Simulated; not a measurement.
# CH₄AlNS: a spread of methods and bases

Aim: run CH₄AlNS under a spread of inputs, and see what each costs and gives.

The runs use an electronic-structure code, Gaussian basis; the settings change from run to run.

### 1 The relaxed structure

The geometry comes from an earlier relaxation with PBE0-D4 in a triple-zeta def2 set; it is a stationary point, not always the lowest conformer.

8 atoms, charge 0, spin multiplicity 1.

Atoms are counted from 1 here; the program's logs count them from 0.

Bond lengths: Al1–N2 1.749 Å, Al1–H5 1.580 Å, Al1–H6 1.580 Å, N2–C3 1.238 Å, C3–S4 1.773 Å, C3–H7 1.099 Å, S4–H8 1.343 Å. Angles: N2–Al1–H5 117.5°, N2–Al1–H6 117.5°, H5–Al1–H6 125.0°, Al1–N2–C3 176.4°, N2–C3–S4 123.2°, N2–C3–H7 124.0°, S4–C3–H7 112.8°, C3–S4–H8 96.3°.

As a file:

```xyz
8
CH4AlNS
Al   -0.19072    1.92475   -0.48458
N    -0.22851    0.22481   -0.07560
C    -0.17707   -0.97637    0.21805
S     1.34400   -1.84238    0.50265
H    -0.12544    2.30563   -2.01622
H    -0.25770    2.96272    0.70429
H    -1.06029   -1.61982    0.33062
H     0.78792   -3.03645    0.76500
```

### 2 CAM-B3LYP/6-31G*

This run has atoms shaken by 0.15 Å, a grid of angular degree 47, D4 dispersion, high accuracy.

File in.yaml:

```yaml
crystal:
  periodic: [false, false, false]
  atoms:
    - {symbol: Al, position_ang: [-0.030133, 1.731665, -0.557628]}
    - {symbol: N, position_ang: [-0.410165, 0.353791, -0.129189]}
    - {symbol: C, position_ang: [-0.138002, -1.108640, 0.327702]}
    - {symbol: S, position_ang: [1.249167, -1.868701, 0.549699]}
    - {symbol: H, position_ang: [-0.031675, 2.282567, -2.066477]}
    - {symbol: H, position_ang: [-0.059588, 2.987105, 0.636856]}
    - {symbol: H, position_ang: [-0.981493, -1.730762, 0.236419]}
    - {symbol: H, position_ang: [0.647546, -2.869732, 0.447839]}
basis:
  gaussian: {orbitals: "6-31G*", final_grid: {core_spheres: 20, valence_spheres: 16, degree: 47}}
hamiltonian: {xc: {name: CAM-B3LYP}, dispersion: d4}
accuracy: high
output: {forces: true}
```

The run is started by

```sh
$ dft run in.yaml --threads 2 --pin off --events-out ev --progress --plain --max-ram 4352MiB
```

The log of the run, cut to the lines that bear on the results:

```text
Functional definition: CAM-B3LYP
  name "CAM-B3LYP"
  cite "Yanai, Tew & Handy, Chem. Phys. Lett. 393, 51 (2004) doi:10.1016/j.cplett.2004.06.011"
  cite "Iikura, Tsuneda, Yanai & Hirao, J. Chem. Phys. 115, 3540 (2001) doi:10.1063/1.1383587"
  cite "Becke, Phys. Rev. A 38, 3098 (1988) doi:10.1103/PhysRevA.38.3098"
  cite "Lee, Yang & Parr, Phys. Rev. B 37, 785 (1988) doi:10.1103/PhysRevB.37.785"
  cite "Vosko, Wilk & Nusair, Can. J. Phys. 58, 1200 (1980) doi:10.1139/p80-159"
[...]
  # Exact exchange under (alpha + beta erf(omega r))/r, Becke's under what is left of 1/r.
[...]
1638 factors; integrals over basis functions are off by at most 4.3e-9 eV
415 factors; integrals over basis functions are off by at most 2.3e-9 eV
[...]
mean field -20017.41174789 eV, -735.6263134459 hartree, gradient 9.9e-8 eV, S^2 0.000000; 0 other end points of the search recorded, 0 dependent functions left out
[...]
reference -20017.41176843 eV, -735.6263142007 hartree; 23, 23 occupied and 53, 53 virtual orbitals, 1638 factors
Total energy: -20017.55882676 eV, -735.6317184946 hartree
Atom 0 at    -0.030133     1.731665    -0.557628 Å, force     2.417880    13.307881    -2.619231 eV/Å
Atom 1 at    -0.410165     0.353791    -0.129189 Å, force    -0.534086   -20.575413     6.530611 eV/Å
Atom 2 at    -0.138002    -1.108640     0.327702 Å, force    -4.901592    11.357673    -4.276535 eV/Å
Atom 3 at     1.249167    -1.868701     0.549699 Å, force     6.904317     4.609901     1.177852 eV/Å
Atom 4 at    -0.031675     2.282567    -2.066477 Å, force     0.185029    -0.299435     0.078022 eV/Å
Atom 5 at    -0.059588     2.987105     0.636856 Å, force     0.199822    -0.937354    -0.870967 eV/Å
Atom 6 at    -0.981493    -1.730762     0.236419 Å, force    -1.347414    -0.497380     0.289619 eV/Å
Atom 7 at     0.647546    -2.869732     0.447839 Å, force    -2.923956    -6.965874    -0.309371 eV/Å
Dipole moment:     0.246130    -1.308169     0.170176 e Å
```

Wall time 5.5 s (2 threads of Arm Neoverse V1, shared host).

Largest force 21.594 eV/Å, dipole 6.45 D.

### 3 wB97X/def2-TZVPD

Set apart from the defaults: atoms shaken by 0.03 Å.

File in.yaml:

```yaml
crystal:
  periodic: [false, false, false]
  atoms:
    - {symbol: Al, position_ang: [-0.140363, 1.874311, -0.436762]}
    - {symbol: N, position_ang: [-0.234782, 0.227755, -0.042975]}
    - {symbol: C, position_ang: [-0.183060, -0.965228, 0.252681]}
    - {symbol: S, position_ang: [1.380556, -1.844273, 0.463421]}
    - {symbol: H, position_ang: [-0.081849, 2.226603, -2.000136]}
    - {symbol: H, position_ang: [-0.204256, 2.926839, 0.678077]}
    - {symbol: H, position_ang: [-1.009649, -1.613475, 0.269897]}
    - {symbol: H, position_ang: [0.771900, -2.995446, 0.712243]}
basis:
  gaussian: {orbitals: def2-TZVPD}
hamiltonian: {xc: {name: wB97X}}
output: {forces: true}
```

The command is unchanged.

The log of the run, cut to the lines that bear on the results:

```text
Functional definition: wB97X
  name "wB97X"
  cite "Chai & Head-Gordon, J. Chem. Phys. 128, 084106 (2008) doi:10.1063/1.2834918"
  cite "Becke, J. Chem. Phys. 107, 8554 (1997) doi:10.1063/1.475007"
[...]
  # The coefficients of nought are those of the uniform gas.
[...]
      + exact_x_lr(omega)
[...]
      + integral(e_c_pw_opposite_spin*poly(b97_u_opposite, 1, cos1, cos2, cos3, cos4))
1126 factors; their error is unknown
367 factors; integrals over basis functions are off by at most 3.0e-5 eV
[...]
mean field -20024.78098607 eV, -735.8971279539 hartree, gradient 4.5e-5 eV, S^2 0.000000; 0 other end points of the search recorded, 0 dependent functions left out
[...]
reference -20024.78093729 eV, -735.8971261613 hartree; 23, 23 occupied and 176, 176 virtual orbitals, 1126 factors
Total energy: -20024.78093729 eV, -735.8971261613 hartree
Atom 0 at    -0.140363     1.874311    -0.436762 Å, force     0.007793     1.265354    -1.239578 eV/Å
Atom 1 at    -0.234782     0.227755    -0.042975 Å, force    -0.165041    -0.944826     0.547168 eV/Å
Atom 2 at    -0.183060    -0.965228     0.252681 Å, force     2.010438     0.264363    -0.578126 eV/Å
Atom 3 at     1.380556    -1.844273     0.463421 Å, force    -0.591743     0.448134     0.054207 eV/Å
Atom 4 at    -0.081849     2.226603    -2.000136 Å, force     0.028559    -0.043243     0.338733 eV/Å
Atom 5 at    -0.204256     2.926839     0.678077 Å, force     0.002128     0.396413     0.462229 eV/Å
Atom 6 at    -1.009649    -1.613475     0.269897 Å, force    -1.363544    -0.963606     0.314374 eV/Å
Atom 7 at     0.771900    -2.995446     0.712243 Å, force     0.071409    -0.422590     0.100995 eV/Å
Dipole moment:    -0.160870    -0.370299     0.111992 e Å
```

Run time: 13 s. Hardware: 2 threads of Arm Neoverse V1, shared host; peak memory 0.62 GiB.

Largest force 2.109 eV/Å, dipole 2.01 D.

### 4 BLYP/6-31G*

Set apart from the defaults: charge +1, multiplicity 2.

File in.yaml:

```yaml
crystal:
  periodic: [false, false, false]
  atoms:
    - {symbol: Al, position_ang: [-0.190717, 1.924754, -0.484578]}
    - {symbol: N, position_ang: [-0.228509, 0.224813, -0.075597]}
    - {symbol: C, position_ang: [-0.177066, -0.976370, 0.218048]}
    - {symbol: S, position_ang: [1.343997, -1.842378, 0.502646]}
    - {symbol: H, position_ang: [-0.125443, 2.305628, -2.016223]}
    - {symbol: H, position_ang: [-0.257698, 2.962720, 0.704287]}
    - {symbol: H, position_ang: [-1.060287, -1.619822, 0.330618]}
    - {symbol: H, position_ang: [0.787924, -3.036447, 0.765000]}
basis:
  gaussian: {orbitals: "6-31G*"}
total_charge: 1
magnetization: {spin_polarized: true, initial_magnetization: 1}
hamiltonian: {xc: {name: BLYP}}
output: {forces: true}
```

The command is unchanged.

The log of the run, cut to the lines that bear on the results:

```text
Functional definition: BLYP
  name "BLYP"
  cite "Becke, Phys. Rev. A 38, 3098 (1988) doi:10.1103/PhysRevA.38.3098"
  cite "Lee, Yang & Parr, Phys. Rev. B 37, 785 (1988) doi:10.1103/PhysRevB.37.785"
[...]
937 factors; their error is unknown
[...]
mean field -20013.65888670 eV, -735.4883983409 hartree, gradient 1.7e-5 eV, S^2 0.754734; 4 other end points of the search recorded, 0 dependent functions left out
[...]
reference -20013.65924560 eV, -735.4884115305 hartree; 23, 22 occupied and 53, 54 virtual orbitals, 937 factors
Total energy: -20013.65924560 eV, -735.4884115305 hartree
Atom 0 at    -0.190717     1.924754    -0.484578 Å, force    -0.060109     2.611482    -0.709175 eV/Å
Atom 1 at    -0.228509     0.224813    -0.075597 Å, force    -0.202996    -0.564831     0.373543 eV/Å
Atom 2 at    -0.177066    -0.976370     0.218048 Å, force     0.253031    -1.593756     0.075438 eV/Å
Atom 3 at     1.343997    -1.842378     0.502646 Å, force     0.675636     0.291528     0.125401 eV/Å
Atom 4 at    -0.125443     2.305628    -2.016223 Å, force    -0.139442    -0.144727    -0.131614 eV/Å
Atom 5 at    -0.257698     2.962720     0.704287 Å, force     0.171233    -0.066529     0.228550 eV/Å
Atom 6 at    -1.060287    -1.619822     0.330618 Å, force    -0.408051    -0.082156    -0.158127 eV/Å
Atom 7 at     0.787924    -3.036447     0.765000 Å, force    -0.289303    -0.451010     0.195985 eV/Å
Dipole moment:    -0.269186    -0.260605     0.039856 e Å
```

It took 6 s on 2 threads of Arm Neoverse V1, shared host.

Largest force 2.707 eV/Å, ⟨S²⟩ 0.755.

### 5 PBE/def2-SVP

Set apart from the defaults: a grid of angular degree 23, D3(BJ) with three-body dispersion.

in.yaml, as its differences from that of step 4:

```diff
@@ -12,6 +12,4 @@
 basis:
-  gaussian: {orbitals: "6-31G*"}
-total_charge: 1
-magnetization: {spin_polarized: true, initial_magnetization: 1}
-hamiltonian: {xc: {name: BLYP}}
+  gaussian: {orbitals: def2-SVP, final_grid: {core_spheres: 8, valence_spheres: 7, degree: 23}}
+hamiltonian: {xc: {name: PBE}, dispersion: d3bjatm}
 output: {forces: true}
```

Same command.

The log of the run, cut to the lines that bear on the results:

```text
Functional definition: PBE
  name "PBE"
  cite "Perdew, Burke & Ernzerhof, Phys. Rev. Lett. 77, 3865 (1996) doi:10.1103/PhysRevLett.77.3865"
  parent pbe
[...]
960 factors; their error is unknown
[...]
mean field -20005.22523474 eV, -735.1784673481 hartree, gradient 9.2e-6 eV, S^2 0.000000; 0 other end points of the search recorded, 0 dependent functions left out
[...]
reference -20005.22527934 eV, -735.1784689871 hartree; 23, 23 occupied and 61, 61 virtual orbitals, 960 factors
Total energy: -20005.38626953 eV, -735.1843852675 hartree
Atom 0 at    -0.190717     1.924754    -0.484578 Å, force     0.006375     0.405985    -0.098037 eV/Å
Atom 1 at    -0.228509     0.224813    -0.075597 Å, force    -0.101631     0.899958    -0.223019 eV/Å
Atom 2 at    -0.177066    -0.976370     0.218048 Å, force     0.197227    -0.762804     0.194404 eV/Å
Atom 3 at     1.343997    -1.842378     0.502646 Å, force     0.634121     0.175193    -0.011469 eV/Å
Atom 4 at    -0.125443     2.305628    -2.016223 Å, force     0.007873     0.039216    -0.195246 eV/Å
Atom 5 at    -0.257698     2.962720     0.704287 Å, force    -0.009389     0.124250     0.155712 eV/Å
Atom 6 at    -1.060287    -1.619822     0.330618 Å, force    -0.523246    -0.407116     0.073031 eV/Å
Atom 7 at     0.787924    -3.036447     0.765000 Å, force    -0.211330    -0.474683     0.104623 eV/Å
Dipole moment:    -0.126190    -0.450247     0.102898 e Å
```

It took 0.75 s on 2 threads of Arm Neoverse V1, shared host.

Largest force 0.933 eV/Å, dipole 2.30 D.

### 6 RPBE/x2c-TZVPPall

Options: multiplicity 3, D4 dispersion.

in.yaml, as its differences from that of step 5:

```diff
@@ -12,4 +12,4 @@
 basis:
-  gaussian: {orbitals: def2-SVP, final_grid: {core_spheres: 8, valence_spheres: 7, degree: 23}}
-hamiltonian: {xc: {name: PBE}, dispersion: d3bjatm}
-output: {forces: true}
+  gaussian: {orbitals: x2c-TZVPPall}
+magnetization: {spin_polarized: true, initial_magnetization: 2}
+hamiltonian: {xc: {name: RPBE}, dispersion: d4}
```

Launched as before.

The log of the run, cut to the lines that bear on the results:

```text
Functional definition: RPBE
  name "RPBE"
  cite "Hammer, Hansen & Nørskov, Phys. Rev. B 59, 7413 (1999) doi:10.1103/PhysRevB.59.7413"
  cite "Perdew, Burke & Ernzerhof, Phys. Rev. Lett. 77, 3865 (1996) doi:10.1103/PhysRevLett.77.3865"
[...]
1130 factors; their error is unknown
[...]
mean field -20063.81604995 eV, -737.3316400928 hartree, gradient 6.9e-6 eV, S^2 2.004629; 8 other end points of the search recorded, 0 dependent functions left out
reference -20063.81609978 eV, -737.3316419239 hartree; 24, 22 occupied and 178, 180 virtual orbitals, 1130 factors
Total energy: -20064.41133559 eV, -737.3535164365 hartree
Relativity: scalar
```

Wall time 19 s (2 threads of Arm Neoverse V1, shared host); peak memory 0.53 GiB.

⟨S²⟩ 2.005.

(Part 1 of 2 ends here.)
